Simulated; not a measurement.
# TaO2: properties of a relaxed candidate, part 4 of 4

Aim: for this structure of TaO2, compute bands, density of states and charges, tighten the relaxation, test it by its phonons and repeat the electronic structure at other levels of theory.

DFT PBE, scalar-relativistic, plane waves, PAW. Earlier steps stand in the parts before.

## (6) The same geometry with r2SCAN

Input file input.yaml:

```yaml
crystal:
  lattice:
    - [4.9934037452, 0.0, 0.0]
    - [0.0, 4.9934037452, 0.0]
    - [0.0, 0.0, 2.880802771]
  atoms:
    - { symbol: Ta, position: [0.0, 0.0, 0.5] }
    - { symbol: Ta, position: [0.5, 0.5, 0.0] }
    - { symbol: O, position: [0.7134653454, 0.2865346546, 0.5] }
    - { symbol: O, position: [0.2865346546, 0.7134653454, 0.5] }
    - { symbol: O, position: [0.2134653454, 0.2134653454, 0.0] }
    - { symbol: O, position: [0.7865346546, 0.7865346546, 0.0] }
basis:
  ecutwfc: 500
kpoints:
  mp_grid: { grid: [8, 8, 14] }
  band_path:
    path:
      - [[0.0, 0.0, 0.0], [0.0, 0.5, 0.0], [0.5, 0.5, 0.0], [0.0, 0.0, 0.0], [0.0, 0.0, 0.5], [0.0, 0.5, 0.5], [0.5, 0.5, 0.5], [0.0, 0.0, 0.5]]
      - [[0.0, 0.5, 0.0], [0.0, 0.5, 0.5]]
      - [[0.5, 0.5, 0.0], [0.5, 0.5, 0.5]]
    npoints: 14
hamiltonian:
  xc: r2scan
scf:
  occupations: { method: gaussian, width: 0.1 }
  n_extra_bands: 15
output:
  forces: true
  stress: true
  eigenvalues: true
  populations: true
  dos: { projected: true, de: 0.02, nscf_kmesh: { grid: [10, 10, 17] } }
  bader: true
  write_density: true
  write_potential: true
  elf: true
  volumetric_format: npy
```

Started as:

```
> dft run input.yaml --threads 1 --pin off --max-ram 2560MiB --backend cpu --events-out ev --progress --plain --runs-dir out
```

Standard output:

```text
Warning: RAYON_NUM_THREADS=1 ignored (pool sized by the plan → 1); use --threads N
scf.n_extra_bands = 15 over 25 filled bands (N_el = 50.0): the run solves 40 bands
Engine: dft, aarch64-unknown-linux-gnu
Pseudopotentials: kind: paw
Pseudopotential: Ta, paw, valence charge 13, recommended cutoff 500 eV (meta_gga), Ta.paw
Pseudopotential: O, paw, valence charge 6, recommended cutoff 500 eV (meta_gga), O.paw
Functional definition: r2SCAN
  parameter k0 = 0.174
  parameter k1 = 0.065
  parameter a1 = 4.9479
  exchange = r2scan_x(k0 = k0, k1 = k1, a1 = a1)
  correlation = r2scan_c
Crystal: 6 atoms, lattice volume = 71.830 Å³
Basis set: ecut = 500 eV, 1799 PW (Γ), exchange–correlation on 160×160×96 points (64 copies of the dense FFT grid, shifted against one another)
Bands: 40, of which v1, the nominal top of the filled ones, is band 25 counted from 1 (24 counted from 0)
Symmetry: 16 space group operations
Space group: P42/mnm (ITA 136), of the structure as read, at distance tolerance 4.2e-5 Å
k-points: 120 of 896
Non-local potential: Ta, projectors of the file, l = 0: 3, l = 1: 2, l = 2: 2, l = 3: 1
Non-local potential: O, projectors of the file, l = 0: 2, l = 1: 2, l = 2: 1
PAW form: soft (Blöchl's): semilocal exchange-correlation on the pseudo side does not see the compensation charge
PAW frozen core: Ta, regenerated for the run's functional (the file was generated under x = pbe(κ = 0.804, μ = 0.2195149727645171), c = pbe(β = 0.06672455060314922))
PAW frozen core: O, regenerated for the run's functional (the file was generated under x = pbe(κ = 0.804, μ = 0.2195149727645171), c = pbe(β = 0.06672455060314922))
PAW one-centre angular grid: Ta, 590 points (default); XC on 160 Gauss nodes
PAW one-centre angular grid: O, 302 points (default); XC on 160 Gauss nodes
Initial density: superposition of atomic densities (neutral atoms: chi_scale 0, normalization atom), corrected by the library's trained network
Initial wavefunctions: pseudopotential atomic-orbital guess
Functional: x = r2scan, c = r2scan; τ floored in thin density (d = 2e-4 eV/Å³)
SCF iter   1: F=—  HF=-22169.286121 eV  |F-HF|=—  |Δ(HF+E_count)|=         —  Δρ=1.23e-2  dr2=1.11e-1  dr2_τ=3.46e-1  ethr=1.77e-3  ⟨swp⟩=5.8  Hψ=20938  notcnv=0  defer=377
preconditioner: auto → LDOS  [metal: Δε(μ)=0.040 eV  Ē_g=16.019 eV  σ=0.100 eV  W_gap=0.22  n_scr=22 (ndim 8)  ℏωp=25.5 eV  f_vac=0.045  D(μ)=2.56/eV (n_scr^D=22)  β→1.0]
SCF iter   2: F=—  HF=-22169.388393 eV  |F-HF|=—  |Δ(HF+E_count)|=   1.02e-1  Δρ=6.56e-3  dr2=1.53e-2  dr2_τ=6.32e-3  ethr=2.22e-4  ⟨swp⟩=2.0  Hψ=8531  notcnv=0  defer=1069
SCF iter   3: F=—  HF=-22169.386546 eV  |F-HF|=—  |Δ(HF+E_count)|=   1.85e-3  Δρ=2.73e-3  dr2=4.72e-3  dr2_τ=3.95e-4  ethr=3.06e-5  ⟨swp⟩=2.0  Hψ=5851  notcnv=0  defer=1069
SCF iter   4: F=—  HF=-22169.385629 eV  |F-HF|=—  |Δ(HF+E_count)|=   9.16e-4  Δρ=9.00e-4  dr2=5.07e-4  dr2_τ=2.36e-5  ethr=9.44e-6  ⟨swp⟩=2.2  Hψ=5138  notcnv=0  defer=1069
SCF iter   5: F=—  HF=-22169.385549 eV  |F-HF|=—  |Δ(HF+E_count)|=   8.04e-5  Δρ=1.80e-4  dr2=1.90e-5  dr2_τ=9.20e-7  ethr=1.01e-6  ⟨swp⟩=2.1  Hψ=5306  notcnv=0  defer=1069
SCF iter   6: F=—  HF=-22169.385551 eV  |F-HF|=—  |Δ(HF+E_count)|=   2.32e-6  Δρ=2.59e-5  dr2=3.63e-7  dr2_τ=2.07e-8  ethr=3.81e-8  ⟨swp⟩=2.0  Hψ=5553  notcnv=0  defer=1069
SCF iter   7: F=-22169.385551 eV  HF=-22169.385551 eV  |F-HF|=2.04e-9  |Δ(HF+E_count)|=   5.21e-8  Δρ=3.76e-6  dr2=7.06e-9  dr2_τ=4.89e-10  ethr=2.00e-10  ⟨swp⟩=14.6  Hψ=35910  notcnv=0
SCF 1 converged in 7 iterations: F = -22169.385551 eV  dr2 = 7.06e-9
NSCF: frozen V_eff on 129 k-points
NSCF: frozen V_eff on 189 k-points
SCF converged after 7 iterations
Free energy (F): -22169.385551 eV
Harris-Foulkes:  -22169.385551 eV  (|F-HF|=2.04e-9)
Internal energy: -22169.373085 eV  (E = F + TS)
E sigma→0 (E₀):  -22169.379318 eV
Entropy (-TS):   -0.012466 eV (-2.078 meV/atom)
Fermi energy:    13.428820 eV
--- Per-component energies (eV) ---
  E_band       = -397.447539
  E_kinetic    = 1436.696345
  E_local      = -2873.554055  (includes V_loc(G=0)·N_el)
  E_nonlocal   = 217.541513
  E_hartree    = 1012.869371
  E_xc         = -701.199763
  E_vxc        = -864.143522  (∫ρ·V_xc dr)
  E_paw        = -17486.088985  (= ΣΔE_a)
  E_vpaw       = -388.732407  (= ΣTr[D̂ρ^β])
  E_aug_tail   = 0.004390  (compensation charges beyond the density's cutoff)
  E_vtau       = 49.003504  (kinetic-family band-sum trace: ∫τ·v_τ [+ j·A + Jᵃ·Aᵃ] dr)
  E_ewald      = -3774.001576
  E_core_change = -1.640324  (= ΣΔE_core)
  E_smearing   = -0.012466  (= −TS)
  E_closure    = -0.000000  (closes the sum)
  Σ components = -22169.385551   (vs F -22169.385551, Δ=0.00e0)
--- Forces (eV/Å), atoms counted from 1 ---
  atom   1  Ta     0.00000000    -0.00000000     0.00000000
  atom   2  Ta    -0.00000000    -0.00000000    -0.00000000
  atom   3  O      0.06551758    -0.06551758     0.00000000
  atom   4  O     -0.06551758     0.06551758    -0.00000000
  atom   5  O      0.06551758     0.06551758     0.00000000
  atom   6  O     -0.06551758    -0.06551758    -0.00000000
  max |Σ_I F_I| component: 2.78e-17 eV/Å
--- Stress (GPa, compression-positive) ---
       -5.813750       0.000000       0.000000
        0.000000      -5.813750       0.000000
        0.000000       0.000000      -5.341665
  P = ⅓ Tr σ = -5.6564 GPa (-56.564 kbar)
--- Band table (eV; the first three rows and the last of 120) ---
  k-point 0: bands = ["-58.4266", "-58.4214", "-24.5214", "-24.5214", "-24.2206", "-24.2206", "-23.8729", "-23.8446", "-9.1188", "-8.2964", "-7.3234", "-7.3234", "3.6007", "4.0427", "4.9035", "6.8855", "6.8855", "7.3349", "7.3349", "8.5392", "9.0219", "9.0219", "9.2780", "9.8157", "11.5488", "11.9236", "13.9345", "15.1577", "15.1577", "16.5281", "17.3438", "17.5654", "19.6510", "19.6510", "21.3355", "21.3355", "21.6209", "24.5141", "24.9108", "25.1503"]
  k-point 1: bands = ["-58.4240", "-58.4189", "-24.5156", "-24.5156", "-24.2132", "-24.2132", "-23.9200", "-23.8929", "-9.0593", "-8.2552", "-7.3510", "-7.3510", "3.7181", "4.1309", "4.9685", "6.5803", "6.5803", "7.6178", "7.6178", "8.2912", "8.9535", "8.9535", "9.0158", "9.7953", "11.7590", "12.1208", "13.9196", "15.0466", "15.0466", "16.7712", "17.4792", "17.4947", "19.5982", "19.5982", "21.6029", "21.7125", "21.7125", "24.5471", "24.9705", "25.1555"]
  k-point 2: bands = ["-58.4166", "-58.4119", "-24.4995", "-24.4995", "-24.1920", "-24.1920", "-24.0501", "-24.0262", "-8.8914", "-8.1419", "-7.4291", "-7.4291", "4.0469", "4.3729", "5.1612", "6.1772", "6.1772", "7.6953", "7.9588", "7.9588", "8.3863", "8.7387", "8.7387", "9.7197", "12.3014", "12.6530", "13.8914", "14.8289", "14.8289", "17.2869", "17.4061", "17.8270", "19.5213", "19.5213", "21.5425", "22.6499", "22.6499", "24.6455", "25.1378", "25.1417"]
  k-point 119: bands = ["-58.3721", "-58.3721", "-24.7576", "-24.7576", "-24.4111", "-24.4111", "-24.0599", "-24.0599", "-7.9510", "-7.9510", "-7.6392", "-7.6392", "5.2085", "5.2085", "5.4025", "5.4025", "6.1416", "6.1416", "6.3966", "6.3966", "8.4017", "8.4017", "9.1220", "9.1220", "14.1060", "14.1060", "14.5513", "14.5513", "17.4251", "17.4251", "19.6536", "19.6536", "19.8550", "19.8550", "21.9531", "21.9531", "22.1974", "22.1974", "25.2246", "25.2246"]
--- Löwdin populations: 6 sites ---
  site symbol       q [e]
     0     Ta     11.4811
     1     Ta     11.4811
     2      O      6.7070
     3      O      6.7070
     4      O      6.7070
     5      O      6.7070
  spilling = 0.004198 (of n_electrons = 50.000000)
--- Bader charges: 6 sites ---
  site symbol  charge [e]  shift [e]
     0     Ta      2.5923     0.0037
     1     Ta      2.5923     0.0037
     2      O     -1.2962     0.0019
     3      O     -1.2962     0.0019
     4      O     -1.2962     0.0019
     5      O     -1.2962     0.0019
  estimated error of the sums over rays = 4.6e-4 e
```

It took 2.8 min on 1 thread of Arm Neoverse V1, shared host; peak memory 0.77 GiB.

By site:

```
atom  Löwdin electrons  Bader charge (e)  Bader volume (Å³)
 Ta1             11.48             +2.59               10.4
 Ta2             11.48             +2.59               10.4
  O3              6.71             -1.30               12.8
  O4              6.71             -1.30               12.8
  O5              6.71             -1.30               12.8
  O6              6.71             -1.30               12.8
```

The Löwdin counts miss 0.21 of the 50 electrons, which the atomic orbitals do not span, so they are no charges.

bands.tsv at the labelled points (eV, zero at the Fermi level; the bands nearest the Fermi level):

| point | band 23 | band 24 | band 25 | band 26 | band 27 | band 28 | band 29 | band 30 |
| --- | --- | --- | --- | --- | --- | --- | --- | --- |
| Γ | -4.15 | -3.61 | -1.88 | -1.50 | 0.51 | 1.73 | 1.73 | 3.10 |
| X | -4.33 | -4.33 | -0.94 | -0.94 | 2.27 | 2.27 | 2.48 | 2.48 |
| M | -4.50 | -4.50 | -1.73 | -1.73 | 1.78 | 1.78 | 2.64 | 2.64 |
| Γ | -4.15 | -3.61 | -1.88 | -1.50 | 0.51 | 1.73 | 1.73 | 3.10 |
| Z | -4.88 | -4.88 | 1.12 | 1.12 | 1.57 | 1.57 | 3.99 | 3.99 |
| R | -4.69 | -4.69 | -0.46 | -0.46 | 2.16 | 2.16 | 4.02 | 4.02 |
| A | -4.31 | -4.31 | 0.68 | 0.68 | 1.12 | 1.12 | 4.00 | 4.00 |
| Z | -4.88 | -4.88 | 1.12 | 1.12 | 1.57 | 1.57 | 3.99 | 3.99 |
| X | -4.33 | -4.33 | -0.94 | -0.94 | 2.27 | 2.27 | 2.48 | 2.48 |
| R | -4.69 | -4.69 | -0.46 | -0.46 | 2.16 | 2.16 | 4.02 | 4.02 |
| M | -4.50 | -4.50 | -1.73 | -1.73 | 1.78 | 1.78 | 2.64 | 2.64 |
| A | -4.31 | -4.31 | 0.68 | 0.68 | 1.12 | 1.12 | 4.00 | 4.00 |

Counts of states by energy window (eV from the Fermi level), total and by projection:

```
from  to  total  Ta 5d  O 2p
  -8  -7   4.31   0.94  3.19
  -7  -6   4.60   0.72  3.69
  -6  -5   5.59   0.56  4.87
  -5  -4   4.22   0.18  3.97
  -4  -3   0.25   0.00  0.24
  -3  -2   0.00   0.00  0.00
  -2  -1   0.60   0.49  0.09
  -1   0   1.39   1.13  0.22
   0   1   2.48   2.08  0.32
   1   2   3.31   2.73  0.47
   2   3   2.94   2.21  0.57
   3   4   1.36   0.95  0.22
   4   5   2.34   1.32  0.20
   5   6   3.03   1.84  0.52
```

Below -8 eV lie 29 or so more states.

Density in a lattice plane of the grid's cell (edges 4.99 and 4.99 Å, at 0.000 of the third edge), which holds Ta and O.

Ten even steps from ' ' (0.03 e/Å³) to '@' (7.35 e/Å³):
```
                                      ..        
                                  ..::--::..    
                                ..==**##++--..  
                              ..::**@@@@%%++::  
                              ..::++%%@@##==..  
                              ....--==++==::..  
                  ....::::::..............      
                ..::==++++++--::..              
                ..--++++++++++--..              
                ..==++++==++++==..              
                ..--++++++++++--..              
                ..::--++++++==::..              
        ..............::::::....                
    ..::==++==--....                            
    ..==##@@%%++::..                            
    ::++%%@@@@**::..                            
    ..--++##**==..                              
      ..::--::..                                
          ..                                    
                                                
```
Columns run along the first of these edges and rows up along the second, over one cell in 24 and 20 even steps from the bottom left corner. Atoms in the plane (fractional): Ta at (0.50, 0.50), O at (0.21, 0.21), O at (0.79, 0.79).

ELF in the same plane.

Ten even steps from ' ' (0.01) to '@' (0.82):
```
------::::....              ::++##%%%%%%##++==--
----::::..                ::==##@@@@@@@@@@%%**==
--::....                  ::**%%@@@@%%##%%@@%%**
++::                      ::**@@@@%%++--++@@@@%%
++..                      ..==%%@@@@**++##@@@@%%
==..          ......::----::::++%%@@@@@@@@@@@@##
::            ..::==**####**==--==##@@@@@@@@%%++
              ..==%%@@@@%%@@%%++::--**%%%%##++::
              ::**@@%%++--++%%%%==..::------::  
              ::**%%##::  ::##%%**::            
    ::------::..==%%%%++--++%%@@**::            
  ::++##%%%%**--::++%%@@%%@@@@%%==..            
::++%%@@@@@@@@##==--==**####**==::..            
==##@@@@@@@@@@@@%%++::::----::......          ..
++%%@@@@##++**@@@@%%==..                      ..
++%%@@@@++--++%%@@@@**::                      ::
--**%%@@%%##%%@@@@%%**::                  ....::
--==**%%@@@@@@@@@@##==::                ..::::--
----==++##%%%%%%##++::              ....::::----
==------==++++==--..          ..--==++++==------
```
Columns run along the first of these edges and rows up along the second, over one cell in 24 and 20 even steps from the bottom left corner. Atoms in the plane (fractional): Ta at (0.50, 0.50), O at (0.21, 0.21), O at (0.79, 0.79).

Both are smooth fields of the valence electrons: close to the nuclei they are not physical.

Outside the cores ELF peaks at 0.83 in the shell around O, 0.6 Å from O; 0.83 beside O, off the lines to its neighbours, 0.6 Å from O.

## (7) Variant: symmetry.detect false

Input file input.yaml:

```yaml
crystal:
  lattice:
    - [4.9934037452, 0.0, 0.0]
    - [0.0, 4.9934037452, 0.0]
    - [0.0, 0.0, 2.880802771]
  atoms:
    - { symbol: Ta, position: [0.0, 0.0, 0.5] }
    - { symbol: Ta, position: [0.5, 0.5, 0.0] }
    - { symbol: O, position: [0.7134653454, 0.2865346546, 0.5] }
    - { symbol: O, position: [0.2865346546, 0.7134653454, 0.5] }
    - { symbol: O, position: [0.2134653454, 0.2134653454, 0.0] }
    - { symbol: O, position: [0.7865346546, 0.7865346546, 0.0] }
  symmetry: { detect: false }
basis:
  ecutwfc: 500
kpoints:
  mp_grid: { grid: [8, 8, 14] }
hamiltonian:
  xc: r2scan
scf:
  occupations: { method: gaussian, width: 0.1 }
output:
  forces: true
  eigenvalues: true
  stress: true
```

Started as:

```
> dft run input.yaml --threads 1 --pin off --max-ram 2560MiB --backend cpu --events-out ev --progress --plain --runs-dir out
```

Standard output, cut to the lines that bear on the results:

```text
Warning: RAYON_NUM_THREADS=1 ignored (pool sized by the plan → 1); use --threads N
[...]
[... 4 set-up lines as earlier in the session ...]
[...]
Crystal: 6 atoms, lattice volume = 71.830 Å³
[...]
  atom   3  O      0.06551682    -0.06551682     0.00000000
  atom   4  O     -0.06551683     0.06551686    -0.00000001
  atom   5  O      0.06551715     0.06551715     0.00000001
  atom   6  O     -0.06551712    -0.06551708    -0.00000001
[...]
--- Stress (GPa, compression-positive) ---
       -5.813769       0.000004       0.000000
        0.000004      -5.813769       0.000000
        0.000000       0.000000      -5.341678
  P = ⅓ Tr σ = -5.6564 GPa (-56.564 kbar)
--- Band table (eV; the first three rows and the last of 452) ---
[...]
```

Wall time 3.6 min (1 thread of Arm Neoverse V1, shared host); peak memory 1.2 GiB.

```
    run     ending  energy change  pressure (GPa)  gap (eV)  force (eV/Å)  cycles     time
 step 6  converged              0            -5.7      0.00          0.09       7  2.8 min
variant  converged   0.0 meV/atom            -5.7      0.00          0.09       7  3.6 min
```

Energy and cycle count are those of the reference, so the change (use of symmetry) left the result and the number of cycles as they were.

## (8) Comparison of the levels of theory

```
 level  gap (eV)  pressure (GPa)  CPU time  against the first
   PBE      0.00             0.0   1.8 min                × 1
r2SCAN      0.00            -5.7   2.8 min              × 1.5
```

All at the geometry relaxed with the first.

## (9) Summary of results

This closing draws on all 4 parts.

| quantity | value |
| --- | --- |
| gap | none (metal) |
| states at the Fermi level | 2.57 per eV per cell |
| Bader charges | Ta +2.50, O -1.25 e |
| optical modes at Γ | 95 to 648 cm⁻¹ |
| gap (r2SCAN) | none (metal) |
| states at the Fermi level (r2SCAN) | 2.44 per eV per cell |
| Bader charges (r2SCAN) | Ta +2.59, O -1.30 e |

It comes out metallic. Of the projected weight within 0.25 eV of the Fermi level, the largest part is Ta 5d (86 %). Bader charges reach 2.5 e, so charge transfer in this metal is strong. No zone-centre mode is imaginary. That tests stability at Γ alone. All levels find a metal. At this fixed cell r2SCAN gives -5.7 GPa, so it would relax to a smaller volume. Spin-orbit coupling is left out, which matters for the bands of Ta. For a metal these values are sensitive to the k mesh.
